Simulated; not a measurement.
# MgNi3Te4: further runs on a relaxed guess, part 3 of 4

The task, for MgNi3Te4: measure the bulk modulus from energies at several volumes.

DFT PBE, scalar-relativistic, plane waves, PAW.

**6. Point at V/V0 = 0.91**

Input file input.yaml:

```yaml
crystal:
  lattice:
    - [-2.9462585812, 2.9462585812, 5.4214277894]
    - [2.9462585812, -2.9462585812, 5.4214277894]
    - [2.9462585812, 2.9462585812, -5.4214277894]
  atoms:
    - { symbol: Mg, position: [0.0, 0.0, 0.0] }
    - { symbol: Ni, position: [0.75, 0.25, 0.5] }
    - { symbol: Ni, position: [0.5, 0.5, 0.0] }
    - { symbol: Ni, position: [0.25, 0.75, 0.5] }
    - { symbol: Te, position: [0.414493361, 0.414493361, 0.5508710319] }
    - { symbol: Te, position: [0.1363776709, 0.585506639, 0.0] }
    - { symbol: Te, position: [0.8636223291, 0.8636223291, 0.4491289681] }
    - { symbol: Te, position: [0.585506639, 0.1363776709, 0.0] }
basis:
  ecutwfc: 420
kpoints:
  mp_grid: { grid: [10, 10, 10] }
hamiltonian:
  xc: pbe
scf:
  occupations: { method: gaussian, width: 0.1 }
output:
  forces: true
  stress: true
  eigenvalues: true
relax:
  adjacent_minimum: "off"
  f_tol: 0.01
  max_steps: 30
  cell: { stress_tol: 0.1, fix: [volume] }
```

Command:

```bash
> dft run input.yaml --threads 4 --pin off --max-ram 8192MiB --backend cpu --events-out ev --progress --plain --runs-dir out
```

Standard output, shortened:

```text
[...]
relax step   6: F+E_penalty+E_count = -47363.97505681 eV  Δ(F+E_penalty+E_count) = +2.082e-5 eV  max|allowed force component| = 3.760e-3 eV/Å  Δτ_max = 0.0000 Å  P = +6.338 GPa  Ω = 188.242 Å³  fix = [volume]  reactions: volume +6.338 GPa  stress off target by 3.94e-3 GPa on what of the [...]
SCF converged after 7 iterations
Free energy (F): -47363.975057 eV
[...]
E sigma→0 (E₀):  -47363.958727 eV
[...]
    - { symbol: Ni, position: [0.49999999999999994, 0.49999999999999994, -2.7599465795464404e-20] }
    - { symbol: Ni, position: [0.25, 0.7499999999999999, 0.5] }
    - { symbol: Te, position: [0.41416620156694084, 0.41416620156694084, 0.5494415561563144] }
    - { symbol: Te, position: [0.1352753545893735, 0.585833798433059, 0.0] }
    - { symbol: Te, position: [0.8647246454106262, 0.8647246454106262, 0.4505584438436856] }
    - { symbol: Te, position: [0.585833798433059, 0.1352753545893735, 0.0] }
```

It took 4.7 min on 4 threads of Arm Neoverse V1, shared host; peak memory 1.4 GiB.

**7. Volume × 1.10**

Input file input.yaml:

```yaml
crystal:
  lattice:
    - [-3.0934005857, 3.0934005857, 5.944760525]
    - [3.0934005857, -3.0934005857, 5.944760525]
    - [3.0934005857, 3.0934005857, -5.944760525]
  atoms:
    - { symbol: Mg, position: [0.0, 0.0, 0.0] }
    - { symbol: Ni, position: [0.75, 0.25, 0.5] }
    - { symbol: Ni, position: [0.5, 0.5, 0.0] }
    - { symbol: Ni, position: [0.25, 0.75, 0.5] }
    - { symbol: Te, position: [0.4171088496, 0.4171088496, 0.5554853455] }
    - { symbol: Te, position: [0.1383764959, 0.5828911504, 0.0] }
    - { symbol: Te, position: [0.8616235041, 0.8616235041, 0.4445146545] }
    - { symbol: Te, position: [0.5828911504, 0.1383764959, 0.0] }
basis:
  ecutwfc: 420
kpoints:
  mp_grid: { grid: [10, 10, 10] }
hamiltonian:
  xc: pbe
scf:
  occupations: { method: gaussian, width: 0.1 }
output:
  forces: true
  stress: true
  eigenvalues: true
relax:
  adjacent_minimum: "off"
  f_tol: 0.01
  max_steps: 30
  cell: { stress_tol: 0.1, fix: [volume] }
```

Command:

```bash
> dft run input.yaml --threads 4 --pin off --max-ram 8192MiB --backend cpu --events-out ev --progress --plain --runs-dir out
```

Standard output:

```text
Warning: RAYON_NUM_THREADS=4 ignored (pool sized by the plan → 4); use --threads N
[... 10 set-up lines as earlier in the session ...]
Crystal: 8 atoms, lattice volume = 227.545 Å³
Basis set: ecut = 420 eV, 4419 PW (Γ), exchange–correlation on 100×100×100 points (8 copies of the dense FFT grid, shifted against one another)
Bands: 77, of which v1, the nominal top of the filled ones, is band 64 counted from 1 (63 counted from 0)
[... 1 set-up line as earlier in the session ...]
Space group: I-42m (ITA 121), of the structure as read, at distance tolerance 6.1e-5 Å
k-points: 102 of 1000 (time reversal used)
[... 10 set-up lines as earlier in the session ...]
SCF iter   1: F=—  HF=-47364.017667 eV  |F-HF|=—  |Δ(HF+E_count)|=         —  Δρ=4.76e-3  dr2=4.02e-2  ethr=1.77e-3  ⟨swp⟩=6.1  Hψ=29418  notcnv=0  defer=160
preconditioner: auto → LDOS  [metal: Δε(μ)=0.006 eV  Ē_g=7.085 eV  σ=0.100 eV  W_gap=0.03  n_scr=60 (ndim 8)  ℏωp=18.4 eV  f_vac=0.118  D(μ)=8.80/eV (n_scr^D=68)  β→1.0]
SCF iter   2: F=—  HF=-47364.013087 eV  |F-HF|=—  |Δ(HF+E_count)|=   4.58e-3  Δρ=1.63e-3  dr2=3.45e-3  ethr=3.14e-5  ⟨swp⟩=2.0  Hψ=13364  notcnv=0  defer=291
SCF iter   3: F=—  HF=-47364.013114 eV  |F-HF|=—  |Δ(HF+E_count)|=   2.75e-5  Δρ=1.89e-3  dr2=6.04e-3  ethr=2.70e-6  ⟨swp⟩=2.0  Hψ=13932  notcnv=0  defer=291
SCF iter   4: F=—  HF=-47364.012338 eV  |F-HF|=—  |Δ(HF+E_count)|=   7.76e-4  Δρ=3.78e-4  dr2=2.92e-4  ethr=2.70e-6  ⟨swp⟩=2.9  Hψ=13482  notcnv=0  defer=291
SCF iter   5: F=—  HF=-47364.012354 eV  |F-HF|=—  |Δ(HF+E_count)|=   1.55e-5  Δρ=3.37e-4  dr2=1.70e-4  ethr=2.28e-7  ⟨swp⟩=2.0  Hψ=9768  notcnv=0  defer=291
SCF iter   6: F=—  HF=-47364.012333 eV  |F-HF|=—  |Δ(HF+E_count)|=   2.09e-5  Δρ=3.07e-5  dr2=1.63e-6  ethr=1.33e-7  ⟨swp⟩=2.0  Hψ=8833  notcnv=0  defer=291
SCF iter   7: F=—  HF=-47364.012293 eV  |F-HF|=—  |Δ(HF+E_count)|=   3.99e-5  Δρ=1.14e-5  dr2=2.23e-7  ethr=1.27e-9  ⟨swp⟩=2.0  Hψ=13489  notcnv=0  defer=291
SCF iter   8: F=-47364.012293 eV  HF=-47364.012293 eV  |F-HF|=8.77e-8  |Δ(HF+E_count)|=   1.76e-7  Δρ=7.24e-6  dr2=9.70e-8  ethr=7.81e-11  ⟨swp⟩=10.8  Hψ=36535  notcnv=0
SCF 1 converged in 8 iterations: F = -47364.012293 eV  dr2 = 9.70e-8
relax step   1: F+E_penalty+E_count = -47364.01229324 eV  Δ(F+E_penalty+E_count) = +0.000e0 eV  max|allowed force component| = 1.420e-2 eV/Å  Δτ_max = 0.0000 Å  P = -4.394 GPa  Ω = 227.545 Å³  fix = [volume]  reactions: volume -4.394 GPa  (8 SCF iters, dr2 threshold 1.00e-7 eV, accepted)
Basis set: ecut = 420 eV, 4435 PW (Γ), exchange–correlation on 100×100×100 points (8 copies of the dense FFT grid, shifted against one another)
[... 2 set-up lines as earlier in the session ...]
iter 1 solved again at ethr=2.36e-7 eV; its pass at ethr=3.10e-3 eV (dr2=3.03e-4 eV) is discarded
SCF iter   1: F=—  HF=-47364.013313 eV  |F-HF|=—  |Δ(HF+E_count)|=         —  Δρ=4.80e-4  dr2=2.47e-4  ethr=2.36e-7  ⟨swp⟩=3.0  Hψ=37125  notcnv=0
preconditioner: auto → LDOS  [metal: Δε(μ)=0.007 eV  Ē_g=7.067 eV  σ=0.100 eV  W_gap=0.04  n_scr=60 (ndim 8)  ℏωp=18.4 eV  f_vac=0.118  D(μ)=8.83/eV (n_scr^D=68)  β→1.0]
SCF iter   2: F=—  HF=-47364.013299 eV  |F-HF|=—  |Δ(HF+E_count)|=   1.41e-5  Δρ=2.60e-4  dr2=1.06e-4  ethr=1.93e-7  ⟨swp⟩=2.0  Hψ=14385  notcnv=0
SCF iter   3: F=—  HF=-47364.013282 eV  |F-HF|=—  |Δ(HF+E_count)|=   1.74e-5  Δρ=5.98e-5  dr2=7.88e-6  ethr=8.29e-8  ⟨swp⟩=2.1  Hψ=11899  notcnv=0
SCF iter   4: F=—  HF=-47364.013240 eV  |F-HF|=—  |Δ(HF+E_count)|=   4.19e-5  Δρ=4.26e-5  dr2=3.78e-6  ethr=6.15e-9  ⟨swp⟩=2.0  Hψ=12769  notcnv=0
SCF iter   5: F=—  HF=-47364.013240 eV  |F-HF|=—  |Δ(HF+E_count)|=   4.80e-7  Δρ=9.71e-6  dr2=1.55e-7  ethr=2.95e-9  ⟨swp⟩=2.5  Hψ=13149  notcnv=0
SCF iter   6: F=—  HF=-47364.013240 eV  |F-HF|=—  |Δ(HF+E_count)|=   2.96e-8  Δρ=6.87e-6  dr2=8.72e-8  ethr=3.26e-11  ⟨swp⟩=6.8  Hψ=34297  notcnv=0
SCF iter   7: F=-47364.013240 eV  HF=-47364.013240 eV  |F-HF|=3.23e-8  |Δ(HF+E_count)|=   1.03e-9  Δρ=4.23e-6  dr2=3.42e-8  ethr=3.26e-11  ⟨swp⟩=3.0  Hψ=29243  notcnv=0
SCF 2 converged in 7 iterations: F = -47364.013240 eV  dr2 = 3.42e-8
relax step   2: F+E_penalty+E_count = -47364.01323973 eV  Δ(F+E_penalty+E_count) = -9.465e-4 eV  max|allowed force component| = 3.474e-3 eV/Å  Δτ_max = 0.0059 Å  P = -4.374 GPa  Ω = 227.545 Å³  energy of the carried Pulay correction = -2.158e-17 eV  fix = [volume]  reactions: volume -4.374 GPa  (7 SCF iters, dr2 threshold 4.17e-8 eV, accepted)
[... 1 set-up line as earlier in the session ...]
iter 1 solved again at ethr=3.36e-7 eV; its pass at ethr=3.10e-3 eV (dr2=4.30e-4 eV) is discarded
SCF iter   1: F=—  HF=-47364.012893 eV  |F-HF|=—  |Δ(HF+E_count)|=         —  Δρ=7.37e-5  dr2=2.97e-7  ethr=3.36e-7  ⟨swp⟩=4.5  Hψ=52113  notcnv=0
eigensolver tolerance schedule: the retry pair's looser diagonalisation over-reported the residual by 1444.92 of it (diagonalisation noise at 0.19 of the residual, at the tolerance the schedule requests for it); recorded, not acted on — ethr = c·dr2/N_el stays at c = 1.0e-1
preconditioner: auto → LDOS  [metal: Δε(μ)=0.007 eV  Ē_g=7.065 eV  σ=0.100 eV  W_gap=0.04  n_scr=60 (ndim 8)  ℏωp=18.4 eV  f_vac=0.118  D(μ)=8.83/eV (n_scr^D=68)  β→1.0]
SCF iter   2: F=—  HF=-47364.013233 eV  |F-HF|=—  |Δ(HF+E_count)|=   3.40e-4  Δρ=7.68e-6  dr2=1.05e-7  ethr=2.32e-10  ⟨swp⟩=2.5  Hψ=16299  notcnv=0
SCF iter   3: F=—  HF=-47364.013233 eV  |F-HF|=—  |Δ(HF+E_count)|=   1.09e-8  Δρ=5.34e-6  dr2=4.27e-8  ethr=8.20e-11  ⟨swp⟩=2.0  Hψ=13062  notcnv=0
SCF iter   4: F=—  HF=-47364.013233 eV  |F-HF|=—  |Δ(HF+E_count)|=   5.12e-9  Δρ=6.93e-7  dr2=8.69e-10  ethr=3.33e-11  ⟨swp⟩=2.0  Hψ=10720  notcnv=0
SCF iter   5: F=-47364.013233 eV  HF=-47364.013233 eV  |F-HF|=4.22e-10  |Δ(HF+E_count)|=  3.06e-10  Δρ=2.55e-7  dr2=1.50e-10  ethr=1.00e-12  ⟨swp⟩=7.0  Hψ=33180  notcnv=0
SCF 3 converged in 5 iterations: F = -47364.013233 eV  dr2 = 1.50e-10
relax step   3: F+E_penalty+E_count = -47364.01323269 eV  Δ(F+E_penalty+E_count) = +7.036e-6 eV  max|allowed force component| = 3.481e-3 eV/Å  Δτ_max = 0.0000 Å  P = -4.373 GPa  Ω = 227.545 Å³  fix = [volume]  reactions: volume -4.373 GPa  stress off target by 6.22e-2 GPa on what of the cell is left free  SCF on the basis re-selected at this cell (its energy is not comparable with the rows above)  (5 SCF iters)
basis re-selected at this cell: Δ(F+E_penalty+E_count) = +7.036e-6 eV, ΔP = +0.000 GPa vs the last step (what re-selecting the basis moved, of the pressure what is left beyond the Pulay correction that the steps carried, after the strain that the cell walked since its last selection, with what the two solves' SCF thresholds leave and, on support functions, any second-order correction that the steps lacked; it is no measure of the basis error at this ecutwfc). This SCF's stress stands 6.22e-2 GPa from its target on what of the cell is left free (relax.cell.stress_tol is 1.00e-1 GPa) and its largest allowed force component is 3.48e-3 eV/Å (relax.f_tol is 1.00e-2 eV/Å): within both
SCF converged after 5 iterations
Free energy (F): -47364.013233 eV
Harris-Foulkes:  -47364.013233 eV  (|F-HF|=4.22e-10)
Internal energy: -47363.969100 eV  (E = F + TS)
E sigma→0 (E₀):  -47363.991166 eV
Entropy (-TS):   -0.044132 eV (-5.517 meV/atom)
Fermi energy:    7.339850 eV
--- Per-component energies (eV) ---
  E_band       = -2871.747962
  E_kinetic    = 1638.800041
  E_local      = -23254.996871  (includes V_loc(G=0)·N_el)
  E_nonlocal   = 782.820051
  E_hartree    = 10946.909375
  E_xc         = -771.556268
  E_vxc        = -770.037619  (∫ρ·V_xc dr)
  E_paw        = -23852.052540  (= ΣΔE_a)
  E_vpaw       = -3162.155036  (= ΣTr[D̂ρ^β])
  E_aug_tail   = 0.000730  (compensation charges beyond the density's cutoff)
  E_ewald      = -12853.893618
  E_smearing   = -0.044132  (= −TS)
  E_closure    = 0.000000  (closes the sum)
  Σ components = -47364.013233   (vs F -47364.013233, Δ=0.00e0)
--- Forces (eV/Å), atoms counted from 1 ---
  atom   1  Mg     0.00000000     0.00000000    -0.00000000
  atom   2  Ni     0.00000000    -0.00000000     0.00000000
  atom   3  Ni     0.00000000     0.00000000    -0.00000000
  atom   4  Ni     0.00000000     0.00000000     0.00000000
  atom   5  Te    -0.00348116    -0.00348116     0.00009416
  atom   6  Te     0.00348116    -0.00348116    -0.00009416
  atom   7  Te     0.00348116     0.00348116     0.00009416
  atom   8  Te    -0.00348116     0.00348116    -0.00009416
  max |Σ_I F_I| component: 1.52e-17 eV/Å
--- Stress (GPa, compression-positive) ---
       -4.404546       0.000000       0.000000
        0.000000      -4.404546      -0.000000
       -0.000000      -0.000000      -4.311295
  P = ⅓ Tr σ = -4.3735 GPa (-43.735 kbar)
--- Band table (eV; the first three rows and the last of 102) ---
  k-point 0: bands = ["-95.3617", "-95.3432", "-95.3432", "-68.9715", "-55.8585", "-55.8051", "-55.8051", "-55.8051", "-55.8051", "-55.7385", "-55.7385", "-55.6696", "-55.6695", "-35.7300", "-35.7251", "-35.7251", "-29.2976", "-29.2974", "-29.2956", "-29.2956", "-29.2922", "-29.2913", "-29.2913", "-29.2912", "-29.2835", "-29.2835", "-29.2811", "-29.2811", "-29.2760", "-29.2758", "-29.2758", "-29.2757", "-29.2752", "-29.2751", "-29.2747", "-29.2747", "-4.4271", "-3.2623", "-3.2623", "-3.2525", "2.8385", "3.1282", "3.6457", "3.7358", "4.1837", "4.5066", "4.5066", "4.7109", "4.7109", "4.7352", "5.3146", "5.3146", "5.9717", "6.0288", "6.0412", "6.0954", "6.0954", "6.1037", "6.1549", "6.3203", "6.4401", "6.4401", "6.5885", "6.7927", "8.6200", "8.6459", "8.6459", "9.5249", "10.1992", "10.4832", "12.2163", "12.2163", "12.6693", "12.9559", "12.9559", "12.9784", "14.0418"]
  k-point 1: bands = ["-95.3617", "-95.3432", "-95.3432", "-68.9715", "-55.8585", "-55.8051", "-55.8051", "-55.8051", "-55.8051", "-55.7385", "-55.7385", "-55.6696", "-55.6695", "-35.7300", "-35.7251", "-35.7251", "-29.2976", "-29.2974", "-29.2957", "-29.2957", "-29.2922", "-29.2914", "-29.2913", "-29.2912", "-29.2835", "-29.2834", "-29.2812", "-29.2812", "-29.2760", "-29.2758", "-29.2757", "-29.2757", "-29.2752", "-29.2751", "-29.2747", "-29.2747", "-4.3848", "-3.3105", "-3.2912", "-3.2363", "2.8739", "3.1303", "3.5890", "3.7913", "4.1703", "4.4801", "4.5462", "4.6759", "4.7064", "4.7664", "5.1505", "5.2766", "5.9767", "6.0375", "6.0440", "6.1062", "6.1509", "6.1509", "6.2302", "6.3212", "6.4438", "6.4476", "6.6351", "6.9224", "8.1657", "8.4942", "8.6093", "9.9507", "10.3213", "10.8046", "12.0784", "12.2286", "12.7712", "12.9071", "12.9149", "12.9344", "13.3761"]
  k-point 2: bands = ["-95.3617", "-95.3432", "-95.3432", "-68.9715", "-55.8585", "-55.8051", "-55.8051", "-55.8051", "-55.8051", "-55.7385", "-55.7385", "-55.6696", "-55.6695", "-35.7300", "-35.7251", "-35.7251", "-29.2975", "-29.2972", "-29.2958", "-29.2958", "-29.2921", "-29.2915", "-29.2913", "-29.2911", "-29.2835", "-29.2833", "-29.2813", "-29.2812", "-29.2760", "-29.2759", "-29.2756", "-29.2755", "-29.2752", "-29.2751", "-29.2748", "-29.2748", "-4.2632", "-3.3892", "-3.3644", "-3.2488", "2.9258", "3.0769", "3.4568", "3.9677", "4.2512", "4.3529", "4.5302", "4.6160", "4.6928", "4.7573", "5.0296", "5.2141", "5.9618", "6.0189", "6.0717", "6.1376", "6.1558", "6.1843", "6.4358", "6.4572", "6.4820", "6.5956", "6.7452", "7.2489", "7.5604", "8.1181", "8.4961", "10.3521", "10.6591", "11.4909", "11.9727", "12.2347", "12.5261", "12.6829", "12.9555", "12.9742", "13.2958"]
  k-point 101: bands = ["-95.3617", "-95.3432", "-95.3432", "-68.9715", "-55.8585", "-55.8051", "-55.8051", "-55.8051", "-55.8051", "-55.7385", "-55.7385", "-55.6696", "-55.6695", "-35.7300", "-35.7251", "-35.7251", "-29.2985", "-29.2967", "-29.2956", "-29.2956", "-29.2930", "-29.2914", "-29.2914", "-29.2904", "-29.2840", "-29.2829", "-29.2811", "-29.2811", "-29.2759", "-29.2758", "-29.2758", "-29.2756", "-29.2753", "-29.2751", "-29.2747", "-29.2747", "-4.0820", "-3.7180", "-3.2722", "-3.2722", "2.7745", "2.8055", "3.7028", "3.9521", "4.5183", "4.5183", "4.7419", "4.7428", "4.7428", "5.2050", "5.4688", "5.4688", "5.9535", "6.0250", "6.0930", "6.1292", "6.1353", "6.1353", "6.2093", "6.2242", "6.7823", "6.9384", "7.0930", "7.0930", "7.1782", "7.6522", "7.6522", "10.1438", "10.3792", "10.3792", "10.7949", "11.1865", "11.3195", "11.6669", "11.9223", "14.2685", "14.3176"]
--- Relaxed structure (2 steps of the walk, 2 accepted, 1 SCFs on fresh bases) ---
  F+E_penalty+E_count = -47364.01323269 eV   max|allowed force component| = 3.481e-3 eV/Å   (the final SCF, on the basis selected at the relaxed cell)
  cell:  # Å, volume = 227.5447 Å³
    - [-3.087855472800878, 3.087855472800878, 5.966130674579149]
    - [3.087855472800878, -3.087855472800878, 5.966130674579149]
    - [3.087855472800878, 3.087855472800878, -5.966130674579149]
  atoms:
    - { symbol: Mg, position: [1.752443859837464e-20, 8.762219299187274e-21, 2.6286657897561913e-20] }
    - { symbol: Ni, position: [0.75, 0.24999999999999992, 0.5000000000000001] }
    - { symbol: Ni, position: [0.4999999999999999, 0.4999999999999999, -2.1692380132697436e-20] }
    - { symbol: Ni, position: [0.24999999999999992, 0.75, 0.5000000000000001] }
    - { symbol: Te, position: [0.4179190812696364, 0.4179190812696364, 0.5567352255360783] }
    - { symbol: Te, position: [0.13881614426644195, 0.5820809187303634, 0.0] }
    - { symbol: Te, position: [0.8611838557335578, 0.8611838557335578, 0.4432647744639215] }
    - { symbol: Te, position: [0.5820809187303634, 0.13881614426644195, 0.0] }
```

Run time: 2.9 min. Hardware: 4 threads of Arm Neoverse V1, shared host; peak memory 1.6 GiB.

Step by step:

| step | energy from step 1 (eV/cell) | largest force component (eV/Å) | pressure (GPa) | volume (Å³) |
| --- | --- | --- | --- | --- |
| 1 | 0.0000 | 0.0142 | -4.39 | 227.54 |
| 2 | -0.0009 | 0.0035 | -4.37 | 227.54 |
| 3 | -0.0009 | 0.0035 | -4.37 | 227.54 |

Step 1 is the start. Step 3 repeats the geometry before it on a plane-wave basis chosen anew for that cell, so its energy need not be comparable with the rows above.

Lengths and angles in the start's conventional setting:

|  | before | after | change |
| --- | --- | --- | --- |
| a (Å) | 6.187 | 6.176 | -0.2 % |
| b (Å) | 6.187 | 6.176 | -0.2 % |
| c (Å) | 11.890 | 11.932 | +0.4 % |
| volume (Å³/atom) | 28.44 | 28.44 | 0.0 % |
| shortest distance (Å) | 2.555 | 2.553 | -0.1 % |
| space group (0.01 Å) | I-42m | I-42m | same |

The run keeps the 8 symmetry operations of the start, so it could not have lowered the symmetry.

**8. Variant: mp_grid.grid [15, 15, 15], occupations.width 0.01**

Input file input.yaml:

```yaml
crystal:
  lattice:
    - [-3.0878554728, 3.0878554728, 5.9661306746]
    - [3.0878554728, -3.0878554728, 5.9661306746]
    - [3.0878554728, 3.0878554728, -5.9661306746]
  atoms:
    - { symbol: Mg, position: [0.0, 0.0, 0.0] }
    - { symbol: Ni, position: [0.75, 0.25, 0.5] }
    - { symbol: Ni, position: [0.5, 0.5, 0.0] }
    - { symbol: Ni, position: [0.25, 0.75, 0.5] }
    - { symbol: Te, position: [0.4179190813, 0.4179190813, 0.5567352255] }
    - { symbol: Te, position: [0.1388161443, 0.5820809187, 0.0] }
    - { symbol: Te, position: [0.8611838557, 0.8611838557, 0.4432647745] }
    - { symbol: Te, position: [0.5820809187, 0.1388161443, 0.0] }
basis:
  ecutwfc: 420
kpoints:
  mp_grid: { grid: [15, 15, 15] }
hamiltonian:
  xc: pbe
scf:
  occupations: { method: gaussian, width: 0.01 }
output:
  forces: true
  eigenvalues: true
  stress: true
```

Command:

```bash
> dft run input.yaml --threads 4 --pin off --max-ram 8192MiB --backend cpu --events-out ev --progress --plain --runs-dir out
```

Standard output, shortened:

```text
Warning: RAYON_NUM_THREADS=4 ignored (pool sized by the plan → 4); use --threads N
[...]
[... 5 set-up lines as earlier in the session ...]
[...]
Crystal: 8 atoms, lattice volume = 227.545 Å³
[...]
  atom   5  Te    -0.00231531    -0.00231531     0.00289623
  atom   6  Te     0.00231531    -0.00231531    -0.00289623
  atom   7  Te     0.00231531     0.00231531     0.00289623
  atom   8  Te    -0.00231531     0.00231531    -0.00289623
[...]
--- Stress (GPa, compression-positive) ---
       -4.416912       0.000000       0.000000
       -0.000000      -4.416912      -0.000000
        0.000000      -0.000000      -4.334067
  P = ⅓ Tr σ = -4.3893 GPa (-43.893 kbar)
--- Band table (eV; the first three rows and the last of 288) ---
[...]
```

It took 2.5 min on 4 threads of Arm Neoverse V1, shared host; peak memory 3.1 GiB.

```csv
run,ending,energy change,pressure (GPa),gap (eV),force (eV/Å),cycles,time
step 7,converged,0,-4.4,0.00,0.00,-,2.9 min
variant,converged,0.0 meV/atom (σ→0),-4.4,0.00,0.00,9,2.5 min
```

Changing the k-point mesh and smearing hardly moves the energy: 0.0 meV/atom.

(Part 3 of 4 ends here.)
